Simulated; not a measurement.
# C₂H₇AlTe: one molecule under many settings

How do the results and run time of C₂H₇AlTe respond when the settings are drawn wide?

Computed with an electronic-structure code, Gaussian basis. Level: the settings change from run to run.

**1. The molecule**

An earlier PBE0-D4 in a triple-zeta def2 set relaxation fixed the geometry. Te takes a core potential in def2 sets; no spin-orbit term is included.

SMILES `[CH3][Al]([CH3])[TeH]`, 11 atoms, charge 0, spin multiplicity 1.

Atoms are counted from 1 here; the program's logs count them from 0.

Bond lengths: C1–Al2 1.950 Å, C1–H5 1.095 Å, C1–H6 1.095 Å, C1–H7 1.092 Å, Al2–C3 1.951 Å, Al2–Te4 2.542 Å, C3–H8 1.095 Å, C3–H9 1.095 Å, C3–H10 1.092 Å, Te4–H11 1.657 Å. Angles: Al2–C1–H5 110.7°, Al2–C1–H6 110.3°, Al2–C1–H7 113.0°, H5–C1–H6 106.7°, H5–C1–H7 108.1°, H6–C1–H7 107.8°, C1–Al2–C3 123.5°, C1–Al2–Te4 119.9°, C3–Al2–Te4 116.6°, Al2–C3–H8 110.6°, Al2–C3–H9 110.5°, Al2–C3–H10 113.1°, H8–C3–H9 106.6°, H8–C3–H10 107.9°, H9–C3–H10 107.8°, Al2–Te4–H11 91.7°.

**2. HF/def2-mTZVPP**

The input, in.yaml:

```yaml
crystal:
  periodic: [false, false, false]
  atoms:
    - {symbol: C, position_ang: [-0.222653, 1.396147, -0.924520]}
    - {symbol: Al, position_ang: [-0.104466, -0.326633, -0.018417]}
    - {symbol: C, position_ang: [0.951762, -0.624966, 1.594332]}
    - {symbol: Te, position_ang: [-1.378269, -2.328300, -0.931768]}
    - {symbol: H, position_ang: [0.776251, 1.789149, -1.140122]}
    - {symbol: H, position_ang: [-0.717986, 2.130384, -0.280052]}
    - {symbol: H, position_ang: [-0.778043, 1.346530, -1.862936]}
    - {symbol: H, position_ang: [0.646382, 0.064040, 2.388799]}
    - {symbol: H, position_ang: [2.011860, -0.429952, 1.400188]}
    - {symbol: H, position_ang: [0.865458, -1.642425, 1.981516]}
    - {symbol: H, position_ang: [-1.984898, -1.430872, -2.186319]}
basis:
  gaussian: {orbitals: def2-mTZVPP}
hamiltonian: {xc: {name: HF}}
```

The run is started by

```console
dft run in.yaml --threads 4 --pin off --events-out ev --progress --plain --max-ram 10444MiB
```

Standard output:

```text
Functional definition: HF
  name "HF"
  cite "Fock, Z. Phys. 61, 126 (1930) doi:10.1007/BF01340294"
  parent pbe
  exchange = exact_x
  correlation = 0
1698 factors; their error is unknown
mean field evaluation 1: about -16018.3680 eV, gradient 3.2e1 eV
mean field evaluation 2: about -16020.6487 eV, gradient 1.2e1 eV
mean field evaluation 4: about -16021.0787 eV, gradient 4.1e-1 eV
mean field evaluation 8: about -16022.2381 eV, gradient 2.7e0 eV
mean field -16022.24354792 eV, -588.8065901195 hartree, gradient 2.5e-5 eV, S^2 0.000000; 0 other end points of the search recorded, 0 dependent functions left out
reference -16022.24354792 eV, -588.8065901195 hartree; 28, 28 occupied and 103, 103 virtual orbitals, 1698 factors
Total energy: -16022.24354792 eV, -588.8065901195 hartree
```

It took 0.85 s on 4 threads of Arm Neoverse V1, shared host; peak memory 0.34 GiB.

**3. wB97/ANO-RCC-VTZP**

Options: charge +1, multiplicity 2.

Changes to in.yaml since step 2:

```diff
@@ -15,3 +15,6 @@
 basis:
-  gaussian: {orbitals: def2-mTZVPP}
-hamiltonian: {xc: {name: HF}}
+  gaussian: {orbitals: ANO-RCC-VTZP}
+total_charge: 1
+magnetization: {spin_polarized: true, initial_magnetization: 1}
+hamiltonian: {xc: {name: wB97}}
+output: {forces: true}
```

Same command.

Standard output:

```text
Functional definition: wB97
  name "wB97"
  cite "Chai & Head-Gordon, J. Chem. Phys. 128, 084106 (2008) doi:10.1063/1.2834918"
  cite "Becke, J. Chem. Phys. 107, 8554 (1997) doi:10.1063/1.475007"
  parameter omega = 0.4/bohr
  parameter cx1 = 1.13116
  parameter cx2 = -2.74915
  parameter cx3 = 12.0900
  parameter cx4 = -5.71642
  parameter css1 = -2.55352
  parameter css2 = 11.8926
  parameter css3 = -26.9452
  parameter css4 = 17.0927
  parameter cos1 = 3.99051
  parameter cos2 = -17.0066
  parameter cos3 = 1.07292
  parameter cos4 = 8.88211
  # The coefficients of nought are those of the uniform gas.
  exchange = spin_sum(e_x_unif_sr(omega)*poly(b97_u_x, 1, cx1, cx2, cx3, cx4)) + exact_x_lr(omega)
  correlation = spin_sum(e_c_pw_same_spin*poly(b97_u_same, 1, css1, css2, css3, css4))
      + integral(e_c_pw_opposite_spin*poly(b97_u_opposite, 1, cos1, cos2, cos3, cos4))
1807 factors; their error is unknown
617 factors; integrals over basis functions are off by at most 3.9e-5 eV
mean field evaluation 1: about -193666.3472 eV, gradient 4.6e1 eV
mean field evaluation 2: about -193663.5917 eV, gradient 4.4e1 eV
mean field evaluation 4: about -193676.5993 eV, gradient 4.7e0 eV
mean field evaluation 8: about -193676.7848 eV, gradient 1.3e-1 eV
mean field evaluation 16: about -193676.7520 eV, gradient 8.4e-4 eV
mean field evaluation 32: about -193676.6482 eV, gradient 2.0e0 eV
mean field -193676.75198555 eV, -7117.4893566512 hartree, gradient 6.0e-6 eV, S^2 0.752139; 2 other end points of the search recorded, 0 dependent functions left out
the calculation of the forces begins
reference -193676.75197036 eV, -7117.4893560930 hartree; 42, 41 occupied and 218, 219 virtual orbitals, 1807 factors
Total energy: -193676.75197036 eV, -7117.4893560930 hartree
Relativity: scalar
Atom 0 at    -0.222653     1.396147    -0.924520 Å, force    -0.277320    -0.532470    -0.157552 eV/Å
Atom 1 at    -0.104466    -0.326633    -0.018417 Å, force     1.468185     2.177419     1.113765 eV/Å
Atom 2 at     0.951762    -0.624966     1.594332 Å, force    -0.346701    -0.397021    -0.316518 eV/Å
Atom 3 at    -1.378269    -2.328300    -0.931768 Å, force    -0.810953    -1.126838    -0.645669 eV/Å
Atom 4 at     0.776251     1.789149    -1.140122 Å, force    -0.019951    -0.111943     0.041932 eV/Å
Atom 5 at    -0.717986     2.130384    -0.280052 Å, force     0.002234    -0.087181     0.011985 eV/Å
Atom 6 at    -0.778043     1.346530    -1.862936 Å, force     0.012720     0.170182    -0.049135 eV/Å
Atom 7 at     0.646382     0.064040     2.388799 Å, force    -0.050955    -0.011436    -0.092707 eV/Å
Atom 8 at     2.011860    -0.429952     1.400188 Å, force    -0.068364    -0.005456    -0.065140 eV/Å
Atom 9 at     0.865458    -1.642425     1.981516 Å, force     0.101607     0.020331     0.131416 eV/Å
Atom 10 at    -1.984898    -1.430872    -2.186319 Å, force    -0.010503    -0.095587     0.027622 eV/Å
Dipole moment:    -0.061376     0.032777    -0.101138 e Å
```

Run time: 96 s. Hardware: 4 threads of Arm Neoverse V1, shared host; peak memory 2.1 GiB.

Largest force 2.853 eV/Å, ⟨S²⟩ 0.752.

**4. wPBEh/def2-TZVP**

This run has charge +1, multiplicity 2, restricted open-shell orbitals, the search for lower states set to full.

Changes to in.yaml since step 3:

```diff
@@ -15,6 +15,6 @@
 basis:
-  gaussian: {orbitals: ANO-RCC-VTZP}
+  gaussian: {orbitals: def2-TZVP}
 total_charge: 1
-magnetization: {spin_polarized: true, initial_magnetization: 1}
-hamiltonian: {xc: {name: wB97}}
-output: {forces: true}
+magnetization: {spin_polarized: false, initial_magnetization: 1}
+hamiltonian: {xc: {name: wPBEh}}
+scf: {lower_state_search: full}
```

Same command.

Standard output:

```text
Functional definition: wPBEh
  name "wPBEh"
  cite "Heyd, Scuseria & Ernzerhof, J. Chem. Phys. 118, 8207 (2003) doi:10.1063/1.1564060"
  cite "Krukau, Vydrov, Izmaylov & Scuseria, J. Chem. Phys. 125, 224106 (2006) doi:10.1063/1.2404663"
  cite "Heyd & Scuseria, J. Chem. Phys. 120, 7274 (2004) doi:10.1063/1.1668634"
  cite "Ernzerhof & Perdew, J. Chem. Phys. 109, 3313 (1998) doi:10.1063/1.476928"
  cite "Perdew, Burke & Ernzerhof, Phys. Rev. Lett. 77, 3865 (1996) doi:10.1103/PhysRevLett.77.3865"
  parent pbe
  parameter a = 0.25
  parameter omega = 0.11/bohr
  exchange = wpbe_x - a*pbe_x_sr(omega) + a*exact_x_sr(omega)
  correlation = pbe_c
1385 factors; their error is unknown
106 factors; integrals over basis functions are off by at most 4.5e-7 eV
mean field evaluation 1: about -16046.1079 eV, gradient 9.4e1 eV
mean field evaluation 2: about -15981.5855 eV, gradient 1.4e2 eV
mean field evaluation 4: about -16063.2753 eV, gradient 2.7e1 eV
mean field evaluation 8: about -16063.6040 eV, gradient 2.3e1 eV
mean field evaluation 16: about -16067.4369 eV, gradient 5.6e-1 eV
mean field evaluation 32: about -16066.9105 eV, gradient 6.2e0 eV
mean field evaluation 64: about -16029.5900 eV, gradient 5.3e1 eV
mean field evaluation 96: about -15888.7228 eV, gradient 1.6e2 eV
mean field evaluation 128: about -16067.2442 eV, gradient 3.4e0 eV
mean field evaluation 160: about -16063.7287 eV, gradient 2.2e1 eV
mean field -16067.43738744 eV, -590.4674330883 hartree, gradient 6.9e-6 eV, S^2 0.750000; 12 other end points of the search recorded, 0 dependent functions left out
reference -16067.43743423 eV, -590.4674348079 hartree; 28, 27 occupied and 163, 164 virtual orbitals, 1385 factors
Total energy: -16067.43743423 eV, -590.4674348079 hartree
```

It took 23 s on 4 threads of Arm Neoverse V1, shared host; peak memory 0.89 GiB.

**5. PBE-QIDH/def2-mTZVPP**

This run has coordinates scaled by 1.12, a point charge of 1.00 e beside it, high accuracy.

The input, in.yaml:

```yaml
crystal:
  periodic: [false, false, false]
  atoms:
    - {symbol: C, position_ang: [-0.249371, 1.563684, -1.035463]}
    - {symbol: Al, position_ang: [-0.117001, -0.365829, -0.020627]}
    - {symbol: C, position_ang: [1.065974, -0.699962, 1.785651]}
    - {symbol: Te, position_ang: [-1.543661, -2.607696, -1.043580]}
    - {symbol: H, position_ang: [0.869401, 2.003847, -1.276937]}
    - {symbol: H, position_ang: [-0.804145, 2.386030, -0.313658]}
    - {symbol: H, position_ang: [-0.871408, 1.508113, -2.086488]}
    - {symbol: H, position_ang: [0.723947, 0.071725, 2.675455]}
    - {symbol: H, position_ang: [2.253284, -0.481546, 1.568210]}
    - {symbol: H, position_ang: [0.969313, -1.839516, 2.219298]}
    - {symbol: H, position_ang: [-2.223085, -1.602577, -2.448678]}
basis:
  gaussian: {orbitals: def2-mTZVPP, point_charges: [{charge: 1.00, position_ang: [5.721, 0.578, -0.898]}]}
hamiltonian: {xc: {name: PBE-QIDH}}
accuracy: high
```

Launched as before.

Standard output:

```text
Functional definition: PBE-QIDH
  name "PBE-QIDH"
  cite "Brémond, Sancho-García, Pérez-Jiménez & Adamo, J. Chem. Phys. 141, 031101 (2014) doi:10.1063/1.4890314"
  cite "Perdew, Burke & Ernzerhof, Phys. Rev. Lett. 77, 3865 (1996) doi:10.1103/PhysRevLett.77.3865"
  parameter a = 3^(-1/3)
  parameter c = 1/3
  exchange = (1 - a)*pbe_x + a*exact_x
  correlation = (1 - c)*pbe_c + c*(mp2_os + mp2_ss)
2954 factors; integrals over basis functions are off by at most 7.4e-8 eV
mean field evaluation 1: about -16052.7370 eV, gradient 3.3e1 eV
mean field evaluation 2: about -16052.8061 eV, gradient 3.4e1 eV
mean field evaluation 4: about -16055.8550 eV, gradient 2.0e0 eV
mean field evaluation 8: about -16055.8786 eV, gradient 3.4e-2 eV
mean field evaluation 16: about -16055.8786 eV, gradient 3.1e-5 eV
mean field -16055.87863509 eV, -590.0426567742 hartree, gradient 2.6e-8 eV, S^2 0.000000; 0 other end points of the search recorded, 0 dependent functions left out
11 core orbitals not correlated: weight in the atoms' cores, before any rotation towards them, 1.000 or more for the frozen orbitals, at most 0.000 for the correlated occupied ones
reference -16055.87863641 eV, -590.0426568227 hartree; 17, 17 occupied and 103, 103 virtual orbitals, 2954 factors
second order -16.60352499 eV of doubles, -0.00000000 eV of singles
Total energy: -16061.41314474 eV, -590.2460462524 hartree
```

Run time: 6.5 s. Hardware: 4 threads of Arm Neoverse V1, shared host; peak memory 0.61 GiB.

**6. rPW86-PBE/def2-mTZVP**

This run has charge -1, multiplicity 2, restricted open-shell orbitals, rVV10 dispersion, high accuracy.

The input, in.yaml:

```yaml
crystal:
  periodic: [false, false, false]
  atoms:
    - {symbol: C, position_ang: [-0.222653, 1.396147, -0.924520]}
    - {symbol: Al, position_ang: [-0.104466, -0.326633, -0.018417]}
    - {symbol: C, position_ang: [0.951762, -0.624966, 1.594332]}
    - {symbol: Te, position_ang: [-1.378269, -2.328300, -0.931768]}
    - {symbol: H, position_ang: [0.776251, 1.789149, -1.140122]}
    - {symbol: H, position_ang: [-0.717986, 2.130384, -0.280052]}
    - {symbol: H, position_ang: [-0.778043, 1.346530, -1.862936]}
    - {symbol: H, position_ang: [0.646382, 0.064040, 2.388799]}
    - {symbol: H, position_ang: [2.011860, -0.429952, 1.400188]}
    - {symbol: H, position_ang: [0.865458, -1.642425, 1.981516]}
    - {symbol: H, position_ang: [-1.984898, -1.430872, -2.186319]}
basis:
  gaussian: {orbitals: def2-mTZVP}
total_charge: -1
magnetization: {spin_polarized: false, initial_magnetization: 1}
hamiltonian: {xc: {name: rPW86-PBE}, dispersion: rvv10}
accuracy: high
```

Same command.

Standard output:

```text
Functional definition: rPW86-PBE+rVV10
  name "rPW86-PBE+rVV10"
  cite "Murray, Lee & Langreth, J. Chem. Theory Comput. 5, 2754 (2009) doi:10.1021/ct900365q"
  cite "Perdew, Burke & Ernzerhof, Phys. Rev. Lett. 77, 3865 (1996) doi:10.1103/PhysRevLett.77.3865"
  cite "Vydrov & Van Voorhis, J. Chem. Phys. 133, 244103 (2010) doi:10.1063/1.3521275"
  cite "Sabatini, Gorni & de Gironcoli, Phys. Rev. B 87, 041108(R) (2013) doi:10.1103/PhysRevB.87.041108"
  parent "pbe"
  exchange = rpw86_x
  correlation = pbe_c + rvv10(6.3, 0.0093)
2542 factors; integrals over basis functions are off by at most 1.4e-8 eV
mean field evaluation 1: about -16079.0650 eV, gradient 7.6e1 eV
mean field evaluation 2: about -16079.0668 eV, gradient 7.6e1 eV
mean field evaluation 4: about -16087.5643 eV, gradient 3.4e1 eV
mean field evaluation 8: about -16092.8133 eV, gradient 7.5e0 eV
mean field evaluation 16: about -16093.4989 eV, gradient 2.1e0 eV
mean field evaluation 32: about -16091.4478 eV, gradient 8.2e0 eV
mean field evaluation 64: about -16060.0641 eV, gradient 4.0e1 eV
mean field -16093.52275479 eV, -591.4260526572 hartree, gradient 2.4e-8 eV, S^2 0.750000; 9 other end points of the search recorded, 0 dependent functions left out
reference -16093.52276978 eV, -591.4260532080 hartree; 29, 28 occupied and 88, 89 virtual orbitals, 2542 factors
Total energy: -16093.52276978 eV, -591.4260532080 hartree
```

It took 58 s on 4 threads of Arm Neoverse V1, shared host; peak memory 0.85 GiB.

(Part 1 of 2 ends here.)
